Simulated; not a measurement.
# CdTe: stress in a strained cell

CdTe is deformed so: equal xx and yy strain of +2 %. What stress and forces result, by LAPW, PAW and all-electron datasets made for the crystal?

Computed with an electronic-structure code (DFT PBEsol, scalar-relativistic, unless a step's input says otherwise).

### 1 Starting point

Symmetry: Cmcm, No. 63, orthorhombic system. Conventional cell: a = 6.131 Å, b = 6.189 Å, c = 6.091 Å, α = 90.00°, β = 90.00°, γ = 90.00°. Cd (site symmetry m2m) has 6 Te at 3.03 to 3.16 Å as nearest neighbours. Te (site symmetry m2m) is surrounded by 6 Cd at 3.03 to 3.16 Å.

Structure file:

```cif
data_structure
_symmetry_space_group_name_H-M 'P 1'
_symmetry_Int_Tables_number 1
_cell_length_a 4.3558
_cell_length_b 4.3558
_cell_length_c 6.0907
_cell_angle_alpha 90.000
_cell_angle_beta 90.000
_cell_angle_gamma 90.545
_cell_volume 115.55
loop_
_atom_site_label
_atom_site_type_symbol
_atom_site_fract_x
_atom_site_fract_y
_atom_site_fract_z
_atom_site_occupancy
Cd1 Cd 0.27703 0.72297 0.75000 1
Cd2 Cd 0.72297 0.27703 0.25000 1
Te1 Te 0.76614 0.23386 0.75000 1
Te2 Te 0.23386 0.76614 0.25000 1
```

Atoms are numbered in the order of the input: Cd1, Cd2, Te3, Te4.

### 2 After the deformation

Space group Cmcm before, Cmcm after.

### 3 Full-potential LAPW

input.yaml

```yaml
crystal:
  lattice:
    - [3.12659682, -3.15650118, 0.0]
    - [3.12659682, 3.15650118, 0.0]
    - [0.0, 0.0, 6.090652]
  atoms:
    - { symbol: Cd, position: [0.27703, 0.72297, 0.75] }
    - { symbol: Cd, position: [0.72297, 0.27703, 0.25] }
    - { symbol: Te, position: [0.766137, 0.233863, 0.75] }
    - { symbol: Te, position: [0.233863, 0.766137, 0.25] }
kpoints:
  mp_grid: { grid: [9, 9, 6] }
  band_path:
    path:
      - [0.0, 0.0, 0.0]
      - [-0.5, 0.5, 0.0]
      - [-0.4952854913, 0.5047145087, 0.0]
      - [0.4952854913, 0.4952854913, 0.0]
      - [0.0, 0.0, 0.0]
      - [0.0, 0.0, 0.5]
      - [0.4952854913, 0.4952854913, 0.5]
      - [-0.4952854913, 0.5047145087, 0.5]
      - [-0.5, 0.5, 0.5]
    npoints: 5
scf:
  occupations: { method: fermi_dirac, width: 0.05 }
hamiltonian:
  xc: pbesol
  pseudopotentials: { kind: all_electron, lapw: { basis_error: 0.001 } }
output:
  forces: true
  stress: true
  eigenvalues: true
```

Command:

```console
$ dft run input.yaml --threads 1 --pin off --max-ram 6144MiB --backend cpu --events-out ev --progress --plain --runs-dir out
```

The program printed, cut to the lines that bear on the results:

```text
LAPW: plane waves up to 7.308 Å⁻¹, error target 1.0e-3 eV per atom; small_component_spin mean_spin; Cd in spheres of 1.550 Å, 20 of its electrons in bands, Dirac shells []; Te in spheres of 1.508 Å, 24 of its electrons in bands, Dirac shells []
[...]
Pseudopotentials: kind: all_electron
Pseudopotential: Cd, LAPW, valence charge 20, Koelling and Harmon's equation, gaussian nucleus
Pseudopotential: Te, LAPW, valence charge 24, Koelling and Harmon's equation, gaussian nucleus
Functional definition: PBEsol
[...]
Crystal: 4 atoms, lattice volume = 120.219 Å³
Basis set: ecut = 203.49959048929642 eV, 799 PW (Γ), exchange–correlation at level 2
Bands: 53, of which v1, the nominal top of the filled ones, is band 44 counted from 1 (43 counted from 0)
Symmetry: 8 space group operations
Space group: Cmcm (ITA 63), of the structure as read, at distance tolerance 4.9e-5 Å
k-points: 100 of 486
[...]
SCF iter   1: F=—  HF=-673943.404916 eV  |F-HF|=—  |Δ(HF+E_count)|=         —  Δρ=2.00e-2  dr2=1.15e0  ethr=1.31e-3  ⟨swp⟩=2.1  Hψ=33512  notcnv=0
[...]
SCF iter   7: F=-673942.869012 eV  HF=-673942.869012 eV  |F-HF|=4.75e-8  |Δ(HF+E_count)|=   1.24e-6  Δρ=6.33e-6  dr2=3.50e-8  ethr=9.42e-10  ⟨swp⟩=3.0  Hψ=16088  notcnv=0
[...]
NSCF: frozen V_eff on 41 k-points
SCF converged after 7 iterations
Free energy (F): -673942.869012 eV
[...]
E sigma→0 (E₀):  -673942.859467 eV
Entropy (-TS):   -0.019091 eV (-4.773 meV/atom)
Fermi energy:    10.565028 eV
[...]
--- Forces (eV/Å), atoms counted from 1 ---
  atom   1  Cd     0.00000000    -0.00278341     0.00000000
  atom   2  Cd     0.00000000     0.00278341    -0.00000000
  atom   3  Te     0.00000000     0.09256008     0.00000000
  atom   4  Te     0.00000000    -0.09256008    -0.00000000
[...]
--- Stress (GPa, compression-positive) ---
       -4.895148      -0.000000      -0.000000
       -0.000000      -4.778609      -0.000000
       -0.000000      -0.000000      -3.971809
  P = ⅓ Tr σ = -4.5485 GPa (-45.485 kbar)
--- Band table (eV; the first three rows and the last of 100) ---
[...]
```

It took 2.2 min on 1 thread of Arm Neoverse V1, shared host; peak memory 0.91 GiB.

Result: pressure -4.55 GPa; no gap; largest force 0.093 eV/Å.

### 4 PAW with frozen cores

input.yaml

```yaml
crystal:
  lattice:
    - [3.12659682, -3.15650118, 0.0]
    - [3.12659682, 3.15650118, 0.0]
    - [0.0, 0.0, 6.090652]
  atoms:
    - { symbol: Cd, position: [0.27703, 0.72297, 0.75] }
    - { symbol: Cd, position: [0.72297, 0.27703, 0.25] }
    - { symbol: Te, position: [0.766137, 0.233863, 0.75] }
    - { symbol: Te, position: [0.233863, 0.766137, 0.25] }
kpoints:
  mp_grid: { grid: [9, 9, 6] }
scf:
  occupations: { method: fermi_dirac, width: 0.05 }
hamiltonian:
  xc: pbesol
  pseudopotentials: { kind: paw }
output:
  forces: true
  stress: true
  eigenvalues: true
  efg: { contact_densities: true }
```

Command:

```console
$ dft run input.yaml --threads 1 --pin off --max-ram 6144MiB --backend cpu --events-out ev --progress --plain --runs-dir out
```

The program printed, cut to the lines that bear on the results:

```text
Cd, Te: output.efg is read without spin–orbit coupling, which moves field gradients at and beside such atoms by some per cent and up to a factor of two; PAW files take it under magnetization.noncollinear and magnetization.spin_orbit
[...]
Pseudopotentials: kind: paw
Pseudopotential: Cd, paw, valence charge 20, recommended cutoff 420 eV (normal)
Pseudopotential: Te, paw, valence charge 16, recommended cutoff 420 eV (normal)
[... 1 set-up line as earlier in the session ...]
[...]
Crystal: 4 atoms, lattice volume = 120.219 Å³
Basis set: ecut = 420 eV, 2385 PW (Γ), exchange–correlation on 60×60×90 points (8 copies of the dense FFT grid, shifted against one another)
Bands: 44, of which v1, the nominal top of the filled ones, is band 36 counted from 1 (35 counted from 0)
[... 2 set-up lines as earlier in the session ...]
k-points: 100 of 486
[...]
--- Stress (GPa, compression-positive) ---
       -4.905139       0.000000      -0.000000
        0.000000      -4.788540      -0.000000
       -0.000000      -0.000000      -3.981812
  P = ⅓ Tr σ = -4.5585 GPa (-45.585 kbar)
--- PAW observables at the nuclei: V_zz in 10²¹ V/m², potentials from the cell's mean, atoms counted from 1 ---
  atom   1  Cd V_zz =    -1.436229   η = 0.2783   by run symmetry: allowed
            electrostatic potential = -7705.876546 V   contact ρ = 1034389.146469 e/Å³
  atom   2  Cd V_zz =    -1.436229   η = 0.2783   by run symmetry: allowed
            electrostatic potential = -7705.876546 V   contact ρ = 1034389.146469 e/Å³
  atom   3  Te V_zz =    +3.381970   η = 0.5714   by run symmetry: allowed
            electrostatic potential = -8647.986279 V   contact ρ = 1466661.496796 e/Å³
  atom   4  Te V_zz =    +3.381970   η = 0.5714   by run symmetry: allowed
            electrostatic potential = -8647.986279 V   contact ρ = 1466661.496796 e/Å³
--- Band table (eV; the first three rows and the last of 100) ---
[...]
```

Wall time 31 s (1 thread of Arm Neoverse V1, shared host); peak memory 0.61 GiB.

In short: pressure -4.56 GPa; no gap; largest force 0.093 eV/Å; Vzz Cd1 -1.44 (η = 0.28), Te3 3.38 (η = 0.57) (10²¹ V/m²).

### 5 Datasets made for this crystal

input.yaml, as its differences from that of step 4:

```diff
@@ -16,3 +16,3 @@
   xc: pbesol
-  pseudopotentials: { kind: paw }
+  pseudopotentials: { kind: all_electron, datasets: crystal }
 output:
```

Command:

```console
$ dft run input.yaml --threads 1 --pin off --max-ram 6144MiB --backend cpu --events-out ev --progress --plain --runs-dir out
```

The program printed:

```text
hamiltonian.pseudopotentials.datasets: crystal makes datasets for this crystal and solves the spheres of its atoms anew in each pass: cutoff 240.0 eV, the density's 960.0 eV; for an error of 0.50 meV an atom under PBE, 2.0 meV for the cell; an energy difference from a run of another recipe may be off by several times the error for the cell, under r2SCAN by more, where some 0.1 meV an atom stays at smaller errors; Cd in spheres of 1.376 Å, 12 of its electrons in bands; Te in spheres of 1.376 Å, 6 of its electrons in bands, 10 on its site; only band paths and densities of states list, in semicore columns, the levels of the semicore shells that are solved separately: 4d of Te
Cd, Te: output.efg is read without spin–orbit coupling, which moves field gradients at and beside such atoms by some per cent and up to a factor of two; PAW files take it under magnetization.noncollinear and magnetization.spin_orbit
Engine: dft
[... 1 set-up line as earlier in the session ...]
Pseudopotential: Cd, paw, valence charge 12, recommended cutoff 240 eV (normal), Koelling and Harmon's equation, gaussian nucleus
Pseudopotential: Te, paw, valence charge 16, recommended cutoff 240 eV (normal), Koelling and Harmon's equation, gaussian nucleus
[... 1 set-up line as earlier in the session ...]
  exchange = pbesol_x
  correlation = pbesol_c
Crystal: 4 atoms, lattice volume = 120.219 Å³
Basis set: ecut = 240 eV, 1039 PW (Γ), exchange–correlation on 48×48×64 points (8 copies of the dense FFT grid, shifted against one another)
Bands: 22, of which v1, the nominal top of the filled ones, is band 18 counted from 1 (17 counted from 0)
[... 2 set-up lines as earlier in the session ...]
k-points: 100 of 486
Non-local potential: Cd, projectors of the file, l = 0: 1, l = 1: 1, l = 2: 2
Non-local potential: Te, projectors of the file, l = 0: 1, l = 1: 1
PAW form: soft (Blöchl's): semilocal exchange-correlation on the pseudo side does not see the compensation charge
PAW one-centre angular grid: Cd, 590 points (default); XC on its mesh's 1869 points in the sphere
PAW one-centre angular grid: Te, 110 points (default); XC on its mesh's 1857 points in the sphere
Initial density: superposition of atomic densities (neutral atoms: chi_scale 0, normalization atom)
Initial wavefunctions: pseudopotential atomic-orbital guess
Functional: x = pbesol(κ = 0.804, μ = 0.12345679012345678), c = pbesol(β = 0.046)
iter 1 solved again at ethr=4.82e-3 eV; its pass at ethr=1.00e-1 eV (dr2=1.74e0 eV) is discarded
SCF iter   1: F=—  HF=-673943.450293 eV  |F-HF|=—  |Δ(HF+E_count)|=         —  Δρ=2.40e-2  dr2=1.70e0  ethr=4.82e-3  ⟨swp⟩=4.2  Hψ=11711  notcnv=0
preconditioner: auto → Kerker (q_TF=auto, 2.232 Å⁻¹)  [metal: Δε(μ)=0.122 eV  Ē_g=9.019 eV  σ=0.050 eV  W_gap=0.46  n_scr=20 (ndim 8)  ℏωp=20.3 eV  f_vac=0.000  D(μ)=1.14/eV (n_scr^D=2)]
SCF iter   2: F=—  HF=-673943.036256 eV  |F-HF|=—  |Δ(HF+E_count)|=   4.14e-1  Δρ=1.38e-2  dr2=5.24e-1  ethr=4.73e-3  ⟨swp⟩=2.1  Hψ=4414  notcnv=0  defer=4
iter 3 solved again at ethr=8.98e-5 eV; its pass at ethr=1.46e-3 eV (dr2=3.23e-2 eV) is discarded
SCF iter   3: F=—  HF=-673942.873964 eV  |F-HF|=—  |Δ(HF+E_count)|=   1.62e-1  Δρ=4.08e-3  dr2=3.34e-2  ethr=8.98e-5  ⟨swp⟩=2.1  Hψ=10043  notcnv=0  defer=2
SCF iter   4: F=—  HF=-673942.866036 eV  |F-HF|=—  |Δ(HF+E_count)|=   7.93e-3  Δρ=1.88e-3  dr2=2.69e-3  ethr=8.98e-5  ⟨swp⟩=3.0  Hψ=5255  notcnv=0  defer=4
SCF iter   5: F=—  HF=-673942.869908 eV  |F-HF|=—  |Δ(HF+E_count)|=   3.87e-3  Δρ=8.08e-4  dr2=5.75e-4  ethr=7.47e-6  ⟨swp⟩=3.0  Hψ=4459  notcnv=0
SCF iter   6: F=—  HF=-673942.869950 eV  |F-HF|=—  |Δ(HF+E_count)|=   4.17e-5  Δρ=3.94e-4  dr2=1.49e-4  ethr=1.60e-6  ⟨swp⟩=2.0  Hψ=4713  notcnv=0
SCF iter   7: F=—  HF=-673942.869938 eV  |F-HF|=—  |Δ(HF+E_count)|=   1.19e-5  Δρ=7.70e-5  dr2=8.10e-6  ethr=4.14e-7  ⟨swp⟩=2.6  Hψ=4146  notcnv=0
SCF iter   8: F=—  HF=-673942.869936 eV  |F-HF|=—  |Δ(HF+E_count)|=   2.61e-6  Δρ=2.65e-5  dr2=1.56e-6  ethr=2.25e-8  ⟨swp⟩=3.1  Hψ=4604  notcnv=0
SCF iter   9: F=-673942.869936 eV  HF=-673942.869936 eV  |F-HF|=3.84e-8  |Δ(HF+E_count)|=   5.70e-8  Δρ=7.59e-6  dr2=9.46e-8  ethr=4.33e-9  ⟨swp⟩=3.0  Hψ=4537  notcnv=0
SCF 1 converged in 9 iterations: F = -673942.869937 eV  dr2 = 9.46e-8
  Residual-converged pass: ⟨swp⟩=4.0  Hψ=6280  notcnv=0  max |occ|·‖R‖ = 6.7e-6 eV (tolerance 6.7e-6 eV)  dr2=8.86e-8  dr2_onsite=3.28e-8  max |Δocc| = 2.5e-9
SCF converged after 9 iterations
Free energy (F): -673942.869937 eV
Harris-Foulkes:  -673942.869936 eV  (|F-HF|=3.84e-8)
Internal energy: -673942.850846 eV  (E = F + TS)
E sigma→0 (E₀):  -673942.860391 eV
Entropy (-TS):   -0.019091 eV (-4.773 meV/atom)
Past the cutoff: the bands carry plane waves up to 1.75 times it, of which those up to 1.5 times it add -0.000307 eV an atom, each by itself; the spheres take 0.000455 eV an atom off the energy for waves past 1.75 times it
By the cutoff:   a pressure is off by up to 0.007 GPa (1.2 times the spheres' own share and the shells' term, over an atom's volume, and 0.004 GPa: a bound that held against runs at twice the plane waves)
Past the cutoffs: a stress includes 0.0011 GPa for waves and charges beyond them, in addition to the slope of what the spheres take
In the spheres:  the bands' charges fall short by 7.5e-6 e at most (sound up to 1e-3), those of shells solved beside the bands by 3.6e-7 e (sound up to 5e-4)
Fermi energy:    10.565072 eV
--- Per-component energies (eV) ---
  The terms above E_closure are by the made datasets' own strengths, without shells solved beside the bands.
--- Forces (eV/Å), atoms counted from 1 ---
  atom   1  Cd     0.00000000    -0.00278541     0.00000000
  atom   2  Cd     0.00000000     0.00278541    -0.00000000
  atom   3  Te     0.00000000     0.09245867     0.00000000
  atom   4  Te     0.00000000    -0.09245867    -0.00000000
  max |Σ_I F_I| component: 1.39e-17 eV/Å
--- Stress (GPa, compression-positive) ---
       -4.897193       0.000000      -0.000000
        0.000000      -4.780713      -0.000000
       -0.000000      -0.000000      -3.973535
  P = ⅓ Tr σ = -4.5505 GPa (-45.505 kbar)
  It holds what live shells' own plane waves past their cutoff add
--- PAW observables at the nuclei: V_zz in 10²¹ V/m², potentials from the cell's mean, atoms counted from 1 ---
  atom   1  Cd V_zz =    -1.463943   η = 0.2806   by run symmetry: allowed
            electrostatic potential = -7703.914692 V   contact ρ = 1034359.463554 e/Å³
  atom   2  Cd V_zz =    -1.463943   η = 0.2806   by run symmetry: allowed
            electrostatic potential = -7703.914692 V   contact ρ = 1034359.463554 e/Å³
  atom   3  Te V_zz =    +3.346532   η = 0.5757   by run symmetry: allowed
            electrostatic potential = -8646.027609 V   contact ρ = 1466487.393730 e/Å³
  atom   4  Te V_zz =    +3.346532   η = 0.5757   by run symmetry: allowed
            electrostatic potential = -8646.027609 V   contact ρ = 1466487.393730 e/Å³
--- Band table (eV; the first three rows and the last of 100) ---
  k-point 0: bands = ["-0.7098", "0.0705", "2.4549", "2.4552", "2.4742", "2.4858", "2.4937", "2.5112", "2.5146", "2.5980", "2.6001", "3.1761", "6.8007", "8.6238", "8.6494", "9.2338", "10.1031", "10.1986", "10.2935", "10.6121", "14.8031"]
  k-point 1: bands = ["-0.6380", "0.0537", "2.4299", "2.4569", "2.4744", "2.4877", "2.5005", "2.5062", "2.5158", "2.5899", "2.5932", "2.9854", "6.9410", "8.7187", "8.7424", "9.1689", "9.6303", "10.0798", "10.1772", "11.7869", "14.8940"]
  k-point 2: bands = ["-0.4458", "-0.0259", "2.3864", "2.4637", "2.4795", "2.4894", "2.4929", "2.5185", "2.5235", "2.5690", "2.5722", "2.6380", "7.2491", "8.2908", "8.9841", "9.0224", "9.7667", "9.8200", "10.7775", "13.0243", "15.1679"]
  k-point 99: bands = ["0.1749", "0.1749", "2.3740", "2.3740", "2.5040", "2.5040", "2.5046", "2.5046", "2.6005", "2.6005", "2.9392", "2.9392", "6.9625", "6.9625", "7.7444", "7.7444", "8.1424", "8.1424", "12.9912", "12.9912", "15.2736"]
```

It took 29 s on 1 thread of Arm Neoverse V1, shared host; peak memory 0.82 GiB.

Read from it: pressure -4.55 GPa; no gap; largest force 0.092 eV/Å; Vzz Cd1 -1.46 (η = 0.28), Te3 3.35 (η = 0.58) (10²¹ V/m²).

### 6 Stress and forces compared

Stress (GPa, compression positive):

| method | xx | yy | zz | yz | xz | xy |
| --- | --- | --- | --- | --- | --- | --- |
| LAPW | -4.90 | -4.78 | -3.97 | 0.00 | 0.00 | 0.00 |
| PAW | -4.91 | -4.79 | -3.98 | 0.00 | 0.00 | 0.00 |
| crystal datasets | -4.90 | -4.78 | -3.97 | 0.00 | 0.00 | 0.00 |

Forces (eV/Å):

| atom | LAPW x | LAPW y | LAPW z | PAW x | PAW y | PAW z | crystal datasets x | crystal datasets y | crystal datasets z |
| --- | --- | --- | --- | --- | --- | --- | --- | --- | --- |
| Cd1 | 0.000 | -0.003 | 0.000 | 0.000 | -0.003 | 0.000 | 0.000 | -0.003 | 0.000 |
| Cd2 | 0.000 | 0.003 | 0.000 | 0.000 | 0.003 | 0.000 | 0.000 | 0.003 | 0.000 |
| Te3 | 0.000 | 0.093 | 0.000 | 0.000 | 0.093 | 0.000 | 0.000 | 0.092 | 0.000 |
| Te4 | 0.000 | -0.093 | 0.000 | 0.000 | -0.093 | 0.000 | 0.000 | -0.092 | 0.000 |

| method | pressure (GPa) | largest force (eV/Å) | Vzz Cd1 (10²¹ V/m²) | Vzz Te3 (10²¹ V/m²) | SCF cycles, all passes |
| --- | --- | --- | --- | --- | --- |
| LAPW | -4.55 | 0.093 | – | – | 7 |
| PAW | -4.56 | 0.093 | -1.44 | 3.38 | 6 |
| crystal datasets | -4.55 | 0.092 | -1.46 | 3.35 | 9 |

### 7 Results

```
                                 quantity                                              value
                                 pressure  LAPW -4.55, PAW -4.56, crystal datasets -4.55 GPa
largest shear or deviatoric stress (LAPW)                                           0.58 GPa
```

**Reading.** The largest part of the stress beyond the pressure is 0.58 GPa in size, in the zz component; the atoms are carried along and not relaxed. No run of the undeformed cell stands beside it, so the pressure holds what the given cell had before the change. PAW: stress within 0.01 GPa of LAPW, forces within 1 meV/Å. Crystal datasets: stress within 0.01 GPa of LAPW, forces within 1 meV/Å. Spin-orbit coupling is left out, though the cell holds Te; in elements this heavy it can shift bands and gaps by tenths of an eV.
